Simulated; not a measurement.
**TiAu (Pmma): electronic structure**

What is the electronic structure of TiAu (Pmma) at the cell found before?

Program: an electronic-structure code. Level of theory: DFT PBE, scalar-relativistic, plane waves, PAW. These are calculated values, not measurements.

**What was measured.**

From “Novel Itinerant Antiferromagnet TiAu”, 2014, arxiv:1409.0811, for a bulk crystal of TiAu: lattice constant a 4.6221 Å at 5 K; lattice constant c 4.8855 Å at 300 K.

The runs below are set against these values where they give the same quantity.

## 1. The system as given

Symmetry: Pmma, No. 51, orthorhombic system. The conventional cell has a = 4.654 Å, b = 2.945 Å, c = 4.962 Å, α = 90.00°, β = 90.00°, γ = 90.00°. Ti (site symmetry mm2) is surrounded by 8 Au at 2.83 to 2.90 Å and 4 Ti at 2.94 to 2.96 Å. Au (site symmetry mm2) is surrounded by 8 Ti at 2.83 to 2.90 Å and 4 Au at 2.93 to 2.94 Å.

Coordinates:

```cif
data_structure
_symmetry_space_group_name_H-M 'Pmma'
_symmetry_Int_Tables_number 51
_cell_length_a 4.6542
_cell_length_b 2.9445
_cell_length_c 4.9615
_cell_angle_alpha 90.000
_cell_angle_beta 90.000
_cell_angle_gamma 90.000
_cell_volume 67.99
loop_
_atom_site_label
_atom_site_type_symbol
_atom_site_symmetry_multiplicity
_atom_site_Wyckoff_symbol
_atom_site_fract_x
_atom_site_fract_y
_atom_site_fract_z
_atom_site_occupancy
Ti1 Ti 2 e 0.75000 0.00000 0.81538 1
Au1 Au 2 f 0.75000 0.50000 0.31992 1
```

The moments start at Ti 0.60, -0.60 μB.

## 2. Bands and density of states at the final cell

input.yaml reads:

```yaml
crystal:
  lattice:
    - [-4.6541852084, 0.0, 0.0]
    - [0.0, 0.0, -4.9615148479]
    - [0.0, -5.8890544469, 0.0]
  atoms:
    - { symbol: Ti, position: [-0.25, -0.8153779559, 0.0], spin: 0.6 }
    - { symbol: Ti, position: [-0.75, -0.1846220441, 0.0], spin: 0.6 }
    - { symbol: Au, position: [-0.25, -0.3199215698, -0.2499999821] }
    - { symbol: Au, position: [-0.75, -0.6800784302, -0.2499999821] }
    - { symbol: Ti, position: [-0.25, -0.8153779058, 0.5], spin: -0.6 }
    - { symbol: Ti, position: [-0.75, -0.1846220942, 0.5], spin: -0.6 }
    - { symbol: Au, position: [-0.25, -0.3199215698, 0.2499999821] }
    - { symbol: Au, position: [-0.75, -0.6800784302, 0.2499999821] }
basis:
  ecutwfc: 420
  ecutrho_ratio: 4
kpoints:
  mp_grid: { grid: [8, 8, 8] }
  band_path:
    path:
      - [[0.0, 0.0, 0.0], [-0.5, 0.0, 0.0], [-0.5, 0.0, -1.0], [0.0, 0.0, -1.0], [0.0, 0.0, 0.0], [0.0, -0.5, 0.0], [-0.5, -0.5, 0.0], [-0.5, -0.5, -1.0], [0.0, -0.5, -1.0], [0.0, -0.5, 0.0]]
      - [[-0.5, 0.0, 0.0], [-0.5, -0.5, 0.0]]
      - [[0.0, 0.0, -1.0], [0.0, -0.5, -1.0]]
      - [[-0.5, 0.0, -1.0], [-0.5, -0.5, -1.0]]
    npoints: 14
hamiltonian:
  xc: pbe
scf:
  occupations: { method: gaussian, width: 0.05 }
  lower_state_search: "off"
  n_extra_bands: 41
output:
  forces: true
  stress: true
  eigenvalues: true
  populations: true
  dos: { projected: true, de: 0.02, nscf_kmesh: { grid: [12, 12, 12] } }
  bader: true
magnetization:
  spin_polarized: true
checkpoint:
  read: start.run
  write: ck
  compress: false
  write_wavefunctions: false
  write_every: 100000
```

The run starts from a saved state of the same cell, the folder start.run.

Started as:

```sh
dft run input.yaml --threads 4 --pin off --max-ram 10240MiB --backend cpu --events-out ev --progress --plain --runs-dir out
```

What it wrote:

```text
Warning: RAYON_NUM_THREADS=4 ignored (pool sized by the plan → 4); use --threads N
scf.n_extra_bands = 41 over 62 filled bands (N_el = 124.0): the run solves 103 bands
Engine: dft, x86_64-unknown-linux-gnu
Pseudopotentials: kind: paw
Pseudopotential: Ti, paw, valence charge 12, recommended cutoff 420 eV (normal), Ti.paw
Pseudopotential: Au, paw, valence charge 19, recommended cutoff 420 eV (normal), Au.paw
Functional definition: PBE
  parameter kappa = 0.804
  parameter beta = 0.06672455060314922
  exchange = pbe_x(kappa = kappa, mu = beta*pi^2/3)
  correlation = pbe_c(beta = beta)
Crystal: 8 atoms, lattice volume = 135.989 Å³
Basis set: ecut = 420 eV, 2677 PW (Γ), exchange–correlation on 64×72×80 points (8 copies of the dense FFT grid, shifted against one another)
Bands: 103, of which v1, the nominal top of the filled ones, is band 62 counted from 1 (61 counted from 0)
Symmetry: 8 space group operations
Space group: Pmma (ITA 51), of the structure as read, at distance tolerance 5.1e-5 Å
Magnetic group: BNS 51.299 (UNI 397), of the structure as read, at distance tolerance 5.1e-5 Å
k-points: 125 of 512
Non-local potential: Ti, projectors of the file, l = 0: 3, l = 1: 2, l = 2: 3, l = 3: 1
Non-local potential: Au, projectors of the file, l = 0: 3, l = 1: 2, l = 2: 2, l = 3: 1
PAW form: soft (Blöchl's): semilocal exchange-correlation on the pseudo side does not see the compensation charge
PAW one-centre angular grid: Ti, 590 points (default); XC on 64 Gauss nodes
PAW one-centre angular grid: Au, 590 points (default); XC on 64 Gauss nodes
Initial density: read from a saved state, or passed on in memory by an earlier SCF of this step, an earlier step, the calling program or the single point that the run made first
Stability of the state it starts from, as read at its close in the collinear treatment: not read negative (Ritz values of 1 − χ₀K, real part plus size of imaginary part, from 1.0 to 1.1, by its mixing steps under the symmetry group of the SCF that read it); its run was given moments
Starting moments: Σ|m| = 2.4 μB on 4 of 8 sites; this step starts from the density that it was given
Initial wavefunctions: pseudopotential atomic-orbital guess
Functional: x = pbe(κ = 0.804, μ = 0.2195149727645171), c = pbe(β = 0.06672455060314922)
the translation (0, 0, 0.5) carries every atom to within crystal.symmetry.tolerance of an atom of its element with the starting moment reversed, but both spin channels are solved: the run starts from a saved state that isn't shown to keep it, or this solve from the single point that its walk made first
iter 1 solved again at ethr=2.84e-9 eV; its pass at ethr=3.10e-3 eV (dr2=3.53e-6 eV) is discarded
SCF iter   1: F=—  HF=-62599.191002 eV  |F-HF|=—  |Δ(HF+E_count)|=         —  Δρ=1.68e-7 (↑9.31e-8 ↓1.68e-7)  dr2=6.52e-11  dr2_m=1.35e-11  M=0.000 μB ∫|m|=2.712 μB  β_m=0.30  ethr=2.84e-9  ⟨swp⟩=6.6  Hψ=184895  notcnv=0  defer=23
preconditioner: auto → Kerker (q_TF=auto, 2.687 Å⁻¹)  [metal: Δε(μ)=0.002 eV  Ē_g=11.602 eV  σ=0.050 eV  W_gap=0.02  n_scr=38 (ndim 8)  ℏωp=24.7 eV  f_vac=0.000  D(μ)=7.76/eV (n_scr^D=82)]
spin=Collinear: Kerker preconditioning applied to the charge; magnetization (m = ρ↑ − ρ↓) channel mixes plain (no charge-response kernel on spin).
SCF iter   2: F=-62599.190999 eV  HF=-62599.190999 eV  |F-HF|=2.91e-11  |Δ(HF+E_count)|=   3.63e-6  Δρ=1.33e-7 (↑1.33e-7 ↓8.37e-8)  dr2=2.08e-11  dr2_m=1.17e-11  M=0.000 μB ∫|m|=2.712 μB  ethr=1.00e-12  ⟨swp⟩=8.8  Hψ=94462  notcnv=0
SCF 1 converged in 2 iterations: F = -62599.190999 eV  dr2 = 2.08e-11
NSCF: frozen V_eff on 172 k-points
the translation (0, 0, 0.5) carries every atom to within crystal.symmetry.tolerance of an atom of its element with the starting moment reversed, but both spin channels are solved: the SCF whose density it solves on was not solved under it
NSCF: frozen V_eff on 343 k-points
the translation (0, 0, 0.5) carries every atom to within crystal.symmetry.tolerance of an atom of its element with the starting moment reversed, but both spin channels are solved: the SCF whose density it solves on was not solved under it
SCF converged after 2 iterations
Magnetization: 0.0000 μB (62.0000 up, 62.0000 down)
Absolute magnetization: 2.7175 μB (∫|ρ↑−ρ↓|, with the PAW one-centre terms)
Spin contamination: 1.0224 ħ² per cell (⟨S²⟩ above its minimum at these occupations)
Per-site moments (μB) at R_I (Å): [(0.5440396226897686, 1.1691701736507196), (0.5440396226897685, 1.1691701736507196), (-7.75987408660597e-10, 1.1691701736507196), (-7.759871289146359e-10, 1.1691701736507196), (-0.5440393049036664, 1.169170194539586), (-0.5440393049036664, 1.1691701945395858), (-7.759876265059549e-10, 1.1691701736507196), (-7.759873164817497e-10, 1.1691701736507196)]
Free energy (F): -62599.190999 eV
Harris-Foulkes:  -62599.190999 eV  (|F-HF|=2.91e-11)
Internal energy: -62599.181294 eV  (E = F + TS)
E sigma→0 (E₀):  -62599.186146 eV
Entropy (-TS):   -0.009705 eV (-1.213 meV/atom)
Fermi energy:    17.517482 eV
--- Per-component energies (eV) ---
  E_band       = -1566.516408
  E_kinetic    = 3502.666789
  E_local      = -10664.558169  (includes V_loc(G=0)·N_el)
  E_nonlocal   = 316.063825
  E_hartree    = 4496.565647
  E_xc         = -1306.806227
  E_vxc        = -1595.392495  (∫ρ·V_xc dr)
  E_paw        = -43009.120120  (= ΣΔE_a)
  E_vpaw       = -2118.433991  (= ΣTr[D̂ρ^β])
  E_aug_tail   = 0.006226  (compensation charges beyond the density's cutoff)
  E_ewald      = -15933.999266
  E_smearing   = -0.009705  (= −TS)
  E_closure    = 0.000000  (closes the sum)
  Σ components = -62599.190999   (vs F -62599.190999, Δ=0.00e0)
--- Forces (eV/Å), atoms counted from 1 ---
  atom   1  Ti     0.00000000     0.00000000    -0.00080118
  atom   2  Ti    -0.00000000     0.00000000     0.00080118
  atom   3  Au    -0.00000000     0.00000036    -0.00039006
  atom   4  Au     0.00000000     0.00000036     0.00039006
  atom   5  Ti     0.00000000     0.00000000    -0.00079817
  atom   6  Ti    -0.00000000     0.00000000     0.00079817
  atom   7  Au    -0.00000000    -0.00000036    -0.00039006
  atom   8  Au     0.00000000    -0.00000036     0.00039006
  max |Σ_I F_I| component: 4.16e-17 eV/Å
--- Stress (GPa, compression-positive) ---
       -0.009999       0.000000       0.000000
        0.000000      -0.006593       0.000000
        0.000000       0.000000       0.008103
  P = ⅓ Tr σ = -0.0028 GPa (-0.028 kbar)
--- Band table (eV; the first three rows and the last of 250) ---
  k-point 0 ↑: bands = ["-88.7450", "-88.7421", "-88.7419", "-88.7391", "-40.1878", "-40.1815", "-40.1794", "-40.1654", "-40.1600", "-40.1569", "-40.1355", "-40.1310", "-40.1265", "-40.1235", "-40.0787", "-40.0712", "-39.8296", "-39.8038", "-39.3268", "-39.2984", "-16.2081", "-16.1900", "-16.0848", "-16.0836", "-16.0443", "-16.0294", "-15.6582", "-15.6086", "-15.5669", "-15.5600", "-15.5376", "-15.4393", "8.8024", "10.9837", "11.1302", "11.2791", "11.3541", "11.4109", "11.4267", "11.5930", "11.9259", "11.9429", "12.2437", "12.5815", "12.9858", "13.0249", "13.1416", "13.2468", "13.5629", "13.6691", "13.6866", "13.7185", "14.2314", "14.6036", "14.6650", "15.8706", "16.2045", "16.2771", "16.5074", "16.5900", "17.1082", "17.1222", "17.2918", "17.4944", "17.5110", "18.0973", "18.4107", "19.0620", "19.3361", "19.5545", "19.5896", "19.8395", "19.9898", "20.1051", "20.2929", "20.3685", "21.1345", "21.2629", "21.6655", "22.8074", "24.2019", "24.5793", "24.9183", "25.1460", "25.1697", "25.5508", "25.6683", "26.2865", "26.7627", "27.3823", "28.5873", "29.8441", "30.2175", "30.4442", "30.7549", "30.8107", "30.9634", "31.6720", "31.7951", "32.0673", "32.1567", "32.4540", "34.0656"]
  k-point 1 ↑: bands = ["-88.7449", "-88.7422", "-88.7418", "-88.7392", "-40.1875", "-40.1797", "-40.1778", "-40.1650", "-40.1572", "-40.1567", "-40.1351", "-40.1307", "-40.1268", "-40.1238", "-40.0828", "-40.0746", "-39.8292", "-39.8037", "-39.3269", "-39.2984", "-16.2080", "-16.1899", "-16.0847", "-16.0764", "-16.0376", "-16.0294", "-15.6583", "-15.6087", "-15.5747", "-15.5601", "-15.5447", "-15.4393", "8.8906", "11.0784", "11.1878", "11.2626", "11.3155", "11.4251", "11.4577", "11.6378", "11.9012", "11.9392", "12.2787", "12.6180", "12.9166", "13.0165", "13.0759", "13.2338", "13.5024", "13.6291", "13.6881", "13.7094", "13.8730", "14.4791", "14.7056", "15.9024", "16.2138", "16.2153", "16.3009", "16.9254", "17.0355", "17.1192", "17.3683", "17.5718", "17.6956", "18.0972", "18.4439", "19.0637", "19.3410", "19.5849", "19.7014", "19.7410", "19.9026", "20.1315", "20.2295", "20.3679", "21.1710", "21.2993", "21.7149", "22.9019", "23.7867", "24.5124", "24.7371", "24.8266", "25.3236", "25.6093", "26.0485", "26.8025", "27.1399", "27.2345", "28.7505", "29.8716", "29.8782", "29.9087", "30.1374", "30.6322", "31.2557", "31.6328", "32.0487", "32.3675", "32.6787", "33.0632", "33.5409"]
  k-point 2 ↑: bands = ["-88.7446", "-88.7425", "-88.7415", "-88.7395", "-40.1865", "-40.1806", "-40.1676", "-40.1636", "-40.1581", "-40.1471", "-40.1342", "-40.1299", "-40.1278", "-40.1246", "-40.0943", "-40.0843", "-39.8282", "-39.8035", "-39.3271", "-39.2987", "-16.2078", "-16.1897", "-16.0846", "-16.0579", "-16.0293", "-16.0206", "-15.6585", "-15.6089", "-15.5944", "-15.5628", "-15.5601", "-15.4395", "9.1477", "10.9908", "11.2966", "11.3584", "11.4627", "11.4777", "11.5343", "11.7686", "11.8306", "11.9461", "12.3758", "12.7238", "12.7306", "12.8308", "13.0663", "13.1322", "13.2701", "13.3466", "13.4981", "13.6915", "13.7046", "14.0808", "14.8123", "15.7462", "15.9964", "16.2471", "16.3508", "16.8419", "17.1287", "17.3407", "17.6998", "17.8002", "17.9875", "18.0993", "18.5400", "19.0556", "19.3531", "19.3842", "19.5796", "19.7361", "19.8498", "20.1507", "20.2396", "20.5905", "21.2660", "21.4973", "21.7568", "22.8987", "23.1677", "23.7708", "24.2932", "25.6130", "25.6283", "25.7586", "25.7997", "27.2545", "28.0684", "28.2225", "28.9054", "29.0907", "29.1542", "29.4941", "29.9426", "30.4771", "31.3892", "31.6755", "31.7887", "32.1604", "33.5269", "33.6171", "33.8905"]
  k-point 124 ↓: bands = ["-88.7420", "-88.7420", "-88.7420", "-88.7420", "-40.1877", "-40.1877", "-40.1809", "-40.1809", "-40.1251", "-40.1251", "-40.1250", "-40.1250", "-40.1199", "-40.1199", "-40.1197", "-40.1197", "-39.8093", "-39.8093", "-39.3104", "-39.3104", "-16.2156", "-16.2156", "-16.0430", "-16.0430", "-16.0093", "-16.0093", "-15.6611", "-15.6611", "-15.6058", "-15.6058", "-15.4764", "-15.4764", "11.3392", "11.3392", "11.3418", "11.3418", "11.7034", "11.7034", "11.7866", "11.7866", "12.5076", "12.5076", "12.5108", "12.5108", "12.5264", "12.5264", "12.5479", "12.5479", "12.9723", "12.9723", "12.9852", "12.9852", "14.3391", "14.3391", "14.3531", "14.3531", "15.6937", "15.6937", "15.8217", "15.8217", "17.5912", "17.5912", "18.2806", "18.2806", "18.6871", "18.6871", "18.7072", "18.7072", "18.9575", "18.9575", "19.0360", "19.0360", "19.4026", "19.4026", "19.5563", "19.5563", "19.8797", "19.8797", "20.4170", "20.4170", "26.2936", "26.2936", "26.3505", "26.3505", "28.4454", "28.4454", "28.6534", "28.6534", "29.8075", "29.8075", "29.9295", "29.9295", "30.3314", "30.3314", "30.5124", "30.5124", "31.1245", "31.1245", "31.2118", "31.2118", "31.8614", "31.8614", "32.0832"]
--- Löwdin populations: 8 sites ---
  site symbol       q [e]    m [muB]
     0     Ti     11.8788     0.6872
     1     Ti     11.8788     0.6872
     2     Au     18.7147    -0.0000
     3     Au     18.7147    -0.0000
     4     Ti     11.8788    -0.6872
     5     Ti     11.8788    -0.6872
     6     Au     18.7147    -0.0000
     7     Au     18.7147    -0.0000
  spilling = 0.013113 (of n_electrons = 124.000000)
--- Bader charges: 8 sites ---
  site symbol  charge [e]  shift [e]    m [muB]
     0     Ti      1.2410     0.0040     0.5975
     1     Ti      1.2410     0.0040     0.5975
     2     Au     -1.2410     0.0040     0.0000
     3     Au     -1.2409     0.0040     0.0000
     4     Ti      1.2410     0.0040    -0.5975
     5     Ti      1.2410     0.0040    -0.5975
     6     Au     -1.2410     0.0040     0.0000
     7     Au     -1.2410     0.0040     0.0000
  estimated error of the sums over rays = 4.8e-4 e
```

Wall time 62 s (4 threads of AMD EPYC 9R45 (Zen 5), shared host); peak memory 4.8 GiB.

Result: volume 16.999 Å³/atom, pressure 0.00 GPa, a metal on this mesh, moments in the atoms' spheres Ti 0.54, -0.54 μB.

From the band file, the three levels under and over the Fermi level at the path's corners (eV, zero at the Fermi level):

| point | filled | empty |
| --- | --- | --- |
| Γ ↑ | -0.23 -0.02 -0.01 | 0.58 0.89 1.54 |
| X ↑ | -0.82 -0.63 -0.63 | 0.07 0.07 0.34 |
| S ↑ | -0.82 -0.63 -0.63 | 0.07 0.07 0.34 |
| Y ↑ | -0.23 -0.02 -0.01 | 0.58 0.89 1.54 |
| Z ↑ | -0.35 -0.27 -0.24 | 0.32 0.66 0.85 |
| U ↑ | -0.63 0.00 0.00 | 0.04 0.04 0.59 |
| R ↑ | -0.63 0.00 0.00 | 0.04 0.04 0.59 |
| T ↑ | -0.35 -0.27 -0.24 | 0.32 0.66 0.85 |
| Γ ↓ | -0.23 -0.02 -0.01 | 0.58 0.89 1.54 |
| X ↓ | -0.82 -0.63 -0.63 | 0.07 0.07 0.34 |
| S ↓ | -0.82 -0.63 -0.63 | 0.07 0.07 0.34 |
| Y ↓ | -0.23 -0.02 -0.01 | 0.58 0.89 1.54 |
| Z ↓ | -0.35 -0.27 -0.24 | 0.32 0.66 0.85 |
| U ↓ | -0.63 0.00 0.00 | 0.04 0.04 0.59 |
| R ↓ | -0.63 0.00 0.00 | 0.04 0.04 0.59 |
| T ↓ | -0.35 -0.27 -0.24 | 0.32 0.66 0.85 |

Bands that cross the Fermi level on the path (counted from 0), with the number of crossings: 59 ↑: 2, 60 ↑: 6, 61 ↑: 8, 62 ↑: 16, 63 ↑: 12, 64 ↑: 6, 59 ↓: 2, 60 ↓: 6, 61 ↓: 8, 62 ↓: 16, 63 ↓: 12, 64 ↓: 6.

States per cell in windows of 1 eV (zero at the Fermi level), total and by projection:

| from | to | up | down | Au 5d | Ti 3d | Au 6s | Ti 4s |
| --- | --- | --- | --- | --- | --- | --- | --- |
| -7 | -6 | 3.10 | 3.10 | 3.79 | 0.45 | 1.33 | 0.52 |
| -6 | -5 | 8.07 | 8.07 | 14.03 | 0.95 | 0.52 | 0.51 |
| -5 | -4 | 7.06 | 7.06 | 12.59 | 0.77 | 0.33 | 0.28 |
| -4 | -3 | 3.79 | 3.79 | 5.72 | 0.65 | 0.71 | 0.39 |
| -3 | -2 | 1.06 | 1.06 | 0.62 | 0.58 | 0.51 | 0.30 |
| -2 | -1 | 1.74 | 1.74 | 0.52 | 1.76 | 0.28 | 0.56 |
| -1 | 0 | 4.26 | 4.26 | 0.66 | 6.28 | 0.23 | 0.44 |
| 0 | 1 | 4.42 | 4.42 | 0.64 | 7.26 | 0.15 | 0.15 |
| 1 | 2 | 5.10 | 5.10 | 0.52 | 9.04 | 0.13 | 0.20 |
| 2 | 3 | 4.82 | 4.82 | 0.43 | 8.13 | 0.23 | 0.38 |
| 3 | 4 | 1.91 | 1.91 | 0.09 | 1.88 | 0.48 | 0.47 |
| 4 | 5 | 1.47 | 1.47 | 0.04 | 0.84 | 0.46 | 0.43 |
| 5 | 6 | 1.11 | 1.11 | 0.02 | 0.33 | 0.51 | 0.23 |

The projection uses the shells of the potentials' files: it has no valence p orbitals on Ti, Au, so such weight is missing from the shares.

Spin moments on the atoms, as numbers (put along z; the direction is arbitrary without spin–orbit coupling):

| atom | x (μB) | y (μB) | z (μB) |
| --- | --- | --- | --- |
| Ti1 | 0.00 | 0.00 | 0.54 |
| Ti2 | 0.00 | 0.00 | 0.54 |
| Ti5 | 0.00 | 0.00 | -0.54 |
| Ti6 | 0.00 | 0.00 | -0.54 |

## 3. Outcome

| quantity | value |
| --- | --- |
| pressure | 0.00 GPa |
| gap | none (metal) |
| states at the Fermi level | 7.8 per eV per cell |
| spin moments in spheres | Ti 0.54, -0.54 μB |
| Bader charges | Ti +1.24; Au -1.24 e |

In words: Only this one magnetic order is considered here. There is no gap at this level of theory; the largest share of the states at the Fermi level is Ti 3d (87 % of the projected weight). Ti gives up the most charge, +1.24 e by Bader's partition. Against the measured lattice constant a of TiAu, 4.6221 Å (5 K; “Novel Itinerant Antiferromagnet TiAu”, 2014, arxiv:1409.0811), the calculated 4.654 Å is off by +0.7 %. 2 values of this kind are on record (4.6221 to 4.6323 Å); this one was drawn at random. The calculation is for 0 K without zero-point motion. A measured lattice constant c of TiAu is 4.8855 Å (300 K; “Novel Itinerant Antiferromagnet TiAu”, 2014, arxiv:1409.0811); the calculated 4.962 Å misses it by +1.6 %. 2 values of this kind are on record (4.8855 to 4.897 Å); this one was drawn at random. Spin–orbit coupling is left out, though the cell holds Au; in elements this heavy it can shift levels and gaps by tenths of an eV.
